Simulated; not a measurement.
# LiBH4: properties at the relaxed cell, part 2 of 3

This session takes LiBH4 and sets out to relax it again with other functionals.

DFT PBE+D3(BJ), scalar-relativistic, plane waves, PAW. Steps at another level of theory say so in their titles or inputs.

## 3. Changed: ecutrho_ratio 4, mixing.algorithm anderson, mixing.beta 0.1, mixing.ndim 2

The COD cell was measured well above room temperature, so it is larger than a cold one.

The input, input.yaml:

```yaml
crystal:
  lattice:
    - [4.1230338116, 0.0, 0.0]
    - [-2.0615169058, 3.5706520215, 0.0]
    - [0.0, 0.0, 7.0222810176]
  atoms:
    - { symbol: Li, position: [0.3333333333, 0.6666666667, 0.1143405845] }
    - { symbol: Li, position: [0.6666666667, 0.3333333333, 0.6143405845] }
    - { symbol: B, position: [0.3333333333, 0.6666666667, 0.5495288921] }
    - { symbol: B, position: [0.6666666667, 0.3333333333, 0.0495288921] }
    - { symbol: H, position: [0.3333333333, 0.6666666667, 0.3769085401] }
    - { symbol: H, position: [0.6666666667, 0.3333333333, 0.8769085401] }
    - { symbol: H, position: [0.1727153388, 0.3454306777, 0.6084073277] }
    - { symbol: H, position: [0.8272846612, 0.1727153388, 0.1084073277] }
    - { symbol: H, position: [0.6545693223, 0.8272846612, 0.6084073277] }
    - { symbol: H, position: [0.8272846612, 0.6545693223, 0.1084073277] }
    - { symbol: H, position: [0.1727153388, 0.8272846612, 0.6084073277] }
    - { symbol: H, position: [0.3454306777, 0.1727153388, 0.1084073277] }
basis:
  ecutwfc: 420
  ecutrho_ratio: 4
kpoints:
  mp_grid: { grid: [6, 6, 4] }
hamiltonian:
  xc: lda
scf:
  occupations: { method: gaussian, width: 0.02 }
  mixing: { algorithm: anderson, beta: 0.1, ndim: 2 }
output:
  forces: true
  eigenvalues: true
  stress: true
relax:
  adjacent_minimum: "off"
  f_tol: 0.005
  max_steps: 50
  cell: { stress_tol: 0.05 }
```

Started as:

```
> dft run input.yaml --threads 4 --pin off --max-ram 10240MiB --backend cpu --events-out ev --progress --plain --runs-dir out
```

Output:

```text
Warning: RAYON_NUM_THREADS=4 ignored (pool sized by the plan → 4); use --threads N
Engine: dft, aarch64-unknown-linux-gnu
Pseudopotentials: kind: paw
Pseudopotential: Li, paw, valence charge 3, recommended cutoff 420 eV (normal), Li.paw
Pseudopotential: B, paw, valence charge 3, recommended cutoff 420 eV (normal), B.paw
Pseudopotential: H, paw, valence charge 1, recommended cutoff 420 eV (normal), H.paw
Functional definition: SPW92
  exchange = slater_x
  correlation = pw_c
Crystal: 12 atoms, lattice volume = 103.381 Å³
Basis set: ecut = 420 eV, 2027 PW (Γ)
Bands: 22, of which v1, the nominal top of the filled ones, is band 10 counted from 1 (9 counted from 0)
Symmetry: 12 space group operations
Space group: P63mc (ITA 186), of the structure as read, at distance tolerance 4.7e-5 Å
k-points: 21 of 144 (time reversal used)
Non-local potential: Li, projectors of the file, l = 0: 3, l = 1: 2, l = 2: 1
Non-local potential: B, projectors of the file, l = 0: 2, l = 1: 2, l = 2: 1
Non-local potential: H, projectors of the file, l = 0: 2, l = 1: 1
PAW form: soft (Blöchl's): semilocal exchange-correlation on the pseudo side does not see the compensation charge
PAW frozen core: B, regenerated for the run's functional, and the local potential with it (the file was generated under x = pbe(κ = 0.804, μ = 0.2195149727645171), c = pbe(β = 0.06672455060314922))
PAW one-centre angular grid: Li, 110 points (default); XC on 64 Gauss nodes
PAW one-centre angular grid: B, 110 points (default); XC on 64 Gauss nodes
PAW one-centre angular grid: H, 110 points (default); XC on 64 Gauss nodes
Initial density: superposition of atomic densities (neutral atoms: chi_scale 0, normalization atom), corrected by the library's trained network
Initial wavefunctions: pseudopotential atomic-orbital guess
Functional: x = slater, c = lda
SCF iter   1: F=—  HF=-831.210975 eV  |F-HF|=—  |Δ(HF+E_count)|=         —  Δρ=1.18e-2  dr2=9.73e-2  ethr=1.77e-3  ⟨swp⟩=6.4  Hψ=2471  notcnv=0  defer=13
preconditioner: auto → Resta (q_TF=auto, 2.075 Å⁻¹)  ε∞=2.4  [insulator: Δε(μ)=6.305 eV  Ē_g=12.347 eV  σ=0.020 eV  W_gap=1.00  n_scr=22 (ndim 2)  ℏωp=14.6 eV  f_vac=0.065  D(μ)=0.00/eV (n_scr^D=0)  ε∞_Penn≈2.4]
SCF iter   2: F=—  HF=-831.202204 eV  |F-HF|=—  |Δ(HF+E_count)|=   8.77e-3  Δρ=1.05e-2  dr2=7.88e-2  ethr=4.87e-4  ⟨swp⟩=1.0  Hψ=630  notcnv=0  defer=32  κ⁻¹=1.0e0(r=1)
SCF iter   3: F=—  HF=-831.168522 eV  |F-HF|=—  |Δ(HF+E_count)|=   3.37e-2  Δρ=1.24e-3  dr2=9.52e-4  ethr=3.94e-4  ⟨swp⟩=3.0  Hψ=709  notcnv=0  defer=40  κ⁻¹=1.0e0(r=1)
SCF iter   4: F=—  HF=-831.168469 eV  |F-HF|=—  |Δ(HF+E_count)|=   5.28e-5  Δρ=9.70e-4  dr2=7.31e-4  ethr=4.76e-6  ⟨swp⟩=1.0  Hψ=355  notcnv=0  defer=72  κ⁻¹=1.0e0(r=1)
SCF iter   5: F=—  HF=-831.168521 eV  |F-HF|=—  |Δ(HF+E_count)|=   5.14e-5  Δρ=6.81e-4  dr2=5.40e-4  ethr=3.65e-6  ⟨swp⟩=1.0  Hψ=355  notcnv=0  defer=72  κ⁻¹=1.0e0(r=1)
SCF iter   6: F=—  HF=-831.168604 eV  |F-HF|=—  |Δ(HF+E_count)|=   8.28e-5  Δρ=5.69e-4  dr2=4.37e-4  ethr=2.70e-6  ⟨swp⟩=1.0  Hψ=355  notcnv=0  defer=72  κ⁻¹=1.0e0(r=1)
SCF iter   7: F=—  HF=-831.168757 eV  |F-HF|=—  |Δ(HF+E_count)|=   1.53e-4  Δρ=5.04e-4  dr2=3.15e-4  ethr=2.19e-6  ⟨swp⟩=1.0  Hψ=355  notcnv=0  defer=72  κ⁻¹=1.0e0(r=1)
SCF iter   8: F=—  HF=-831.168816 eV  |F-HF|=—  |Δ(HF+E_count)|=   5.92e-5  Δρ=4.87e-4  dr2=2.45e-4  ethr=1.57e-6  ⟨swp⟩=1.0  Hψ=355  notcnv=0  defer=72  κ⁻¹=1.0e0(r=1)
SCF iter   9: F=—  HF=-831.168878 eV  |F-HF|=—  |Δ(HF+E_count)|=   6.15e-5  Δρ=4.96e-4  dr2=1.54e-4  ethr=1.22e-6  ⟨swp⟩=1.0  Hψ=355  notcnv=0  defer=72  κ⁻¹=1.0e0(r=1)
SCF iter  10: F=—  HF=-831.168867 eV  |F-HF|=—  |Δ(HF+E_count)|=   1.08e-5  Δρ=4.62e-4  dr2=1.14e-4  ethr=7.68e-7  ⟨swp⟩=1.0  Hψ=355  notcnv=0  defer=72  κ⁻¹=1.0e0(r=1)
SCF iter  11: F=—  HF=-831.168822 eV  |F-HF|=—  |Δ(HF+E_count)|=   4.46e-5  Δρ=3.89e-4  dr2=6.56e-5  ethr=5.70e-7  ⟨swp⟩=1.0  Hψ=355  notcnv=0  defer=72  κ⁻¹=1.0e0(r=1)
SCF iter  12: F=—  HF=-831.168809 eV  |F-HF|=—  |Δ(HF+E_count)|=   1.32e-5  Δρ=3.40e-4  dr2=5.11e-5  ethr=3.28e-7  ⟨swp⟩=1.0  Hψ=355  notcnv=0  defer=72  κ⁻¹=1.0e0(r=1)
SCF iter  13: F=—  HF=-831.168787 eV  |F-HF|=—  |Δ(HF+E_count)|=   2.24e-5  Δρ=2.40e-4  dr2=3.28e-5  ethr=2.56e-7  ⟨swp⟩=1.2  Hψ=402  notcnv=0  defer=72  κ⁻¹=1.0e0(r=1)
SCF iter  14: F=—  HF=-831.168786 eV  |F-HF|=—  |Δ(HF+E_count)|=   6.77e-7  Δρ=2.05e-4  dr2=2.73e-5  ethr=1.64e-7  ⟨swp⟩=1.0  Hψ=355  notcnv=0  defer=72  κ⁻¹=1.0e0(r=1)
SCF iter  15: F=—  HF=-831.168791 eV  |F-HF|=—  |Δ(HF+E_count)|=   5.32e-6  Δρ=1.27e-4  dr2=1.78e-5  ethr=1.36e-7  ⟨swp⟩=2.0  Hψ=403  notcnv=0  defer=72  κ⁻¹=1.0e0(r=1)
SCF iter  16: F=—  HF=-831.168794 eV  |F-HF|=—  |Δ(HF+E_count)|=   2.50e-6  Δρ=1.12e-4  dr2=1.47e-5  ethr=8.88e-8  ⟨swp⟩=1.0  Hψ=355  notcnv=0  defer=72  κ⁻¹=1.0e0(r=1)
SCF iter  17: F=—  HF=-831.168804 eV  |F-HF|=—  |Δ(HF+E_count)|=   1.01e-5  Δρ=9.38e-5  dr2=6.22e-6  ethr=7.37e-8  ⟨swp⟩=1.0  Hψ=355  notcnv=0  defer=72  κ⁻¹=1.0e0(r=1)
SCF iter  18: F=—  HF=-831.168804 eV  |F-HF|=—  |Δ(HF+E_count)|=   2.58e-7  Δρ=8.62e-5  dr2=4.94e-6  ethr=3.11e-8  ⟨swp⟩=1.0  Hψ=355  notcnv=0  defer=72  κ⁻¹=1.0e0(r=1)
SCF iter  19: F=—  HF=-831.168802 eV  |F-HF|=—  |Δ(HF+E_count)|=   1.92e-6  Δρ=5.04e-5  dr2=9.59e-7  ethr=2.47e-8  ⟨swp⟩=2.0  Hψ=565  notcnv=0  defer=72  κ⁻¹=1.0e0(r=1)
SCF iter  20: F=—  HF=-831.168802 eV  |F-HF|=—  |Δ(HF+E_count)|=   9.65e-8  Δρ=4.50e-5  dr2=7.75e-7  ethr=4.80e-9  ⟨swp⟩=1.0  Hψ=355  notcnv=0  defer=72  κ⁻¹=1.0e0(r=1)
SCF iter  21: F=—  HF=-831.168801 eV  |F-HF|=—  |Δ(HF+E_count)|=   1.58e-7  Δρ=2.19e-5  dr2=3.21e-7  ethr=3.87e-9  ⟨swp⟩=2.6  Hψ=493  notcnv=0  defer=72  κ⁻¹=1.0e0(r=1)
SCF iter  22: F=—  HF=-831.168801 eV  |F-HF|=—  |Δ(HF+E_count)|=   2.93e-8  Δρ=1.91e-5  dr2=2.69e-7  ethr=1.61e-9  ⟨swp⟩=1.0  Hψ=355  notcnv=0  defer=72  κ⁻¹=1.0e0(r=1)
SCF iter  23: F=—  HF=-831.168802 eV  |F-HF|=—  |Δ(HF+E_count)|=   1.35e-7  Δρ=9.41e-6  dr2=1.09e-7  ethr=1.35e-9  ⟨swp⟩=1.0  Hψ=355  notcnv=0  defer=72  κ⁻¹=1.0e0(r=1)
SCF iter  24: F=-831.168802 eV  HF=-831.168802 eV  |F-HF|=1.30e-8  |Δ(HF+E_count)|=   1.16e-8  Δρ=8.98e-6  dr2=8.89e-8  ethr=5.00e-10  ⟨swp⟩=7.2  Hψ=1700  notcnv=0
SCF 1 converged in 24 iterations: F = -831.168802 eV  dr2 = 8.89e-8
relax step   1: F+E_penalty+E_count = -831.16880160 eV  Δ(F+E_penalty+E_count) = +0.000e0 eV  max|allowed force component| = 1.206e-1 eV/Å  Δτ_max = 0.0000 Å  P = -0.309 GPa  Ω = 103.381 Å³  (24 SCF iters, dr2 threshold 1.00e-7 eV, accepted)
[... from here on, the SCF cycles and remarks between the steps are left out ...]
relax step   2: F+E_penalty+E_count = -831.18654886 eV  Δ(F+E_penalty+E_count) = -1.775e-2 eV  max|allowed force component| = 2.657e-2 eV/Å  Δτ_max = 0.0193 Å  P = -0.070 GPa  Ω = 100.233 Å³  energy of the carried Pulay correction = +3.580e-3 eV  (13 SCF iters, dr2 threshold 9.09e-7 eV, accepted)
relax step   3: F+E_penalty+E_count = -831.18826060 eV  Δ(F+E_penalty+E_count) = -1.712e-3 eV  max|allowed force component| = 1.573e-2 eV/Å  Δτ_max = 0.0131 Å  P = -0.001 GPa  Ω = 99.499 Å³  energy of the carried Pulay correction = +4.431e-3 eV  (14 SCF iters, dr2 threshold 4.41e-8 eV, accepted)
relax step   4: F+E_penalty+E_count = -831.18930747 eV  Δ(F+E_penalty+E_count) = -1.047e-3 eV  max|allowed force component| = 1.120e-2 eV/Å  Δτ_max = 0.0199 Å  P = +0.009 GPa  Ω = 99.059 Å³  energy of the carried Pulay correction = +4.945e-3 eV  (15 SCF iters, dr2 threshold 1.55e-8 eV, accepted)
relax step   5: F+E_penalty+E_count = -831.18927467 eV  Δ(F+E_penalty+E_count) = +3.279e-5 eV  max|allowed force component| = 7.510e-2 eV/Å  Δτ_max = 0.0104 Å  P = +0.107 GPa  Ω = 98.946 Å³  energy of the carried Pulay correction = +5.077e-3 eV  (15 SCF iters, dr2 threshold 7.84e-9 eV, rejected (line search))
relax step   6: F+E_penalty+E_count = -831.18937737 eV  Δ(F+E_penalty+E_count) = -6.991e-5 eV  max|allowed force component| = 2.511e-3 eV/Å  Δτ_max = 0.0050 Å  P = +0.003 GPa  Ω = 99.062 Å³  energy of the carried Pulay correction = +4.940e-3 eV  (31 SCF iters, accepted)
relax step   7: F+E_penalty+E_count = -831.18953375 eV  Δ(F+E_penalty+E_count) = -1.564e-4 eV  max|allowed force component| = 4.299e-4 eV/Å  Δτ_max = 0.0061 Å  P = -0.001 GPa  Ω = 98.952 Å³  energy of the carried Pulay correction = +5.070e-3 eV  (24 SCF iters, accepted)
relax step   8: F+E_penalty+E_count = -831.18511979 eV  Δ(F+E_penalty+E_count) = +4.414e-3 eV  max|allowed force component| = 6.605e-4 eV/Å  Δτ_max = 0.0000 Å  P = -0.042 GPa  Ω = 98.952 Å³  stress off target by 4.63e-2 GPa  SCF on the basis re-selected at this cell (its energy is not comparable with the rows above)  (13 SCF iters)
basis re-selected at this cell: Δ(F+E_penalty+E_count) = +4.414e-3 eV, ΔP = -0.041 GPa vs the last step (what re-selecting the basis moved, of the pressure what is left beyond the Pulay correction that the steps carried, after the strain that the cell walked since its last selection, with what the two solves' SCF thresholds leave and, on support functions, any second-order correction that the steps lacked; it is no measure of the basis error at this ecutwfc). This SCF's stress stands 4.63e-2 GPa from its target on what of the cell is left free (relax.cell.stress_tol is 5.00e-2 GPa) and its largest allowed force component is 6.61e-4 eV/Å (relax.f_tol is 5.00e-3 eV/Å): within both
SCF converged after 13 iterations
Stability not checked: this state was not tested for a lower state beside it, because the mixer in use, unlike msr1, does not test its closes by its own steps (another_mixer; see scf.mixing.algorithm and scf.lower_state_search)
Free energy (F): -831.185120 eV
Harris-Foulkes:  -831.185120 eV  (|F-HF|=4.38e-11)
Internal energy: -831.185120 eV  (E = F + TS)
E sigma→0 (E₀):  -831.185120 eV
Fermi energy:    0.824899 eV
--- Per-component energies (eV) ---
  E_band       = -253.518544
  E_kinetic    = 253.414617
  E_local      = -575.893966  (includes V_loc(G=0)·N_el)
  E_nonlocal   = -29.517928
  E_hartree    = 164.837571
  E_xc         = -156.204869
  E_vxc        = -196.468478  (∫ρ·V_xc dr)
  E_paw        = -186.563432  (= ΣΔE_a)
  E_vpaw       = -34.717982  (= ΣTr[D̂ρ^β])
  E_aug_tail   = -0.009977  (compensation charges beyond the density's cutoff)
  E_ewald      = -301.338804
  E_core_change = 0.091669  (= ΣΔE_core)
  E_smearing   = -0.000000  (= −TS)
  E_closure    = 0.000000  (closes the sum)
  Σ components = -831.185120   (vs F -831.185120, Δ=0.00e0)
--- Forces (eV/Å), atoms counted from 1 ---
  atom   1  Li     0.00000000    -0.00000000     0.00008438
  atom   2  Li     0.00000000     0.00000000     0.00008438
  atom   3  B      0.00000000     0.00000000     0.00025419
  atom   4  B      0.00000000    -0.00000000     0.00025419
  atom   5  H     -0.00000000     0.00000000    -0.00066085
  atom   6  H      0.00000000    -0.00000000    -0.00066085
  atom   7  H      0.00000000    -0.00052019     0.00010676
  atom   8  H      0.00045050    -0.00026010     0.00010676
  atom   9  H      0.00045050     0.00026010     0.00010676
  atom  10  H      0.00000000     0.00052019     0.00010676
  atom  11  H     -0.00045050     0.00026010     0.00010676
  atom  12  H     -0.00045050    -0.00026010     0.00010676
  max |Σ_I F_I| component: 4.03e-6 eV/Å
--- Stress (GPa, compression-positive) ---
       -0.039672      -0.000000       0.000000
       -0.000000      -0.039672      -0.000000
        0.000000      -0.000000      -0.046273
  P = ⅓ Tr σ = -0.0419 GPa (-0.419 kbar)
--- Band table (eV; the first three rows and the last of 21) ---
  k-point 0: bands = ["-44.5032", "-44.5028", "-9.4632", "-8.5939", "-4.7788", "-2.4465", "-2.3922", "-2.3922", "-2.3562", "-2.3562", "4.7325", "4.9931", "5.6221", "5.6221", "5.8090", "5.8439", "5.8439", "7.3690", "8.7407", "10.4712", "10.4740", "10.4740"]
  k-point 1: bands = ["-44.5032", "-44.5029", "-9.3647", "-8.7628", "-4.4312", "-2.8054", "-2.3860", "-2.3860", "-2.3605", "-2.3605", "4.8715", "4.9913", "5.6134", "5.6134", "5.7628", "5.7628", "5.8266", "6.9629", "9.2807", "10.6405", "10.9600", "10.9600"]
  k-point 2: bands = ["-44.5030", "-44.5030", "-9.0961", "-9.0961", "-3.6249", "-3.6249", "-2.3722", "-2.3722", "-2.3722", "-2.3722", "4.9848", "4.9848", "5.6455", "5.6455", "5.6455", "5.6455", "6.2381", "6.2381", "10.2852", "10.2852", "12.1262", "12.1262"]
  k-point 20: bands = ["-44.5022", "-44.5022", "-8.1171", "-8.1171", "-5.0191", "-5.0191", "-3.7753", "-3.7753", "-2.5740", "-2.5740", "4.9533", "4.9533", "5.9182", "5.9182", "7.7093", "7.7093", "8.4526", "8.4526", "9.4072", "9.4072", "12.0151", "12.0151"]
--- Relaxed structure (7 steps of the walk, 6 accepted, 1 SCFs on fresh bases) ---
  F+E_penalty+E_count = -831.18511979 eV   max|allowed force component| = 6.605e-4 eV/Å   (the final SCF, on the basis selected at the relaxed cell)
  cell:  # Å, volume = 98.9518 Å³
    - [4.069697650512737, 1.0264236230927895e-32, -1.1279380473547137e-34]
    - [-2.0348488252563683, 3.524461551065874, -3.343322987939432e-34]
    - [0.0, -1.5368679086146446e-33, 6.898722849762952]
  atoms:
    - { symbol: Li, position: [0.3333333333333332, 0.6666666666666664, 0.10630666762561755] }
    - { symbol: Li, position: [0.6666666666666666, 0.3333333333333332, 0.6063066676256174] }
    - { symbol: B, position: [0.3333333333333332, 0.6666666666666664, 0.5511298213232249] }
    - { symbol: B, position: [0.6666666666666666, 0.3333333333333332, 0.05112982132322507] }
    - { symbol: H, position: [0.3333333333333332, 0.6666666666666664, 0.3748068045477536] }
    - { symbol: H, position: [0.6666666666666666, 0.3333333333333332, 0.8748068045477536] }
    - { symbol: H, position: [0.17011915773741934, 0.34023831547483874, 0.6112522354344676] }
    - { symbol: H, position: [0.8298808422625806, 0.17011915773741934, 0.11125223543446783] }
    - { symbol: H, position: [0.6597616845251613, 0.8298808422625806, 0.6112522354344676] }
    - { symbol: H, position: [0.8298808422625807, 0.6597616845251614, 0.11125223543446783] }
    - { symbol: H, position: [0.1701191577374193, 0.8298808422625806, 0.6112522354344676] }
    - { symbol: H, position: [0.3402383154748387, 0.17011915773741934, 0.11125223543446783] }
```

Run time: 12 s. Hardware: 4 threads of Arm Neoverse V2, shared host; peak memory 0.36 GiB.

```
    run     ending  energy change  pressure (GPa)  gap (eV)  force (eV/Å)  cycles   time
 step 2  converged              0             0.0      6.36          0.00       -  7.7 s
variant  converged   0.0 meV/atom             0.0      6.36          0.00       -   12 s
```

The changed mixing doesn't alter the result here (within 0.5 meV/atom). Cost: 12 s against 7.7 s.

[end of part 2 of 3]
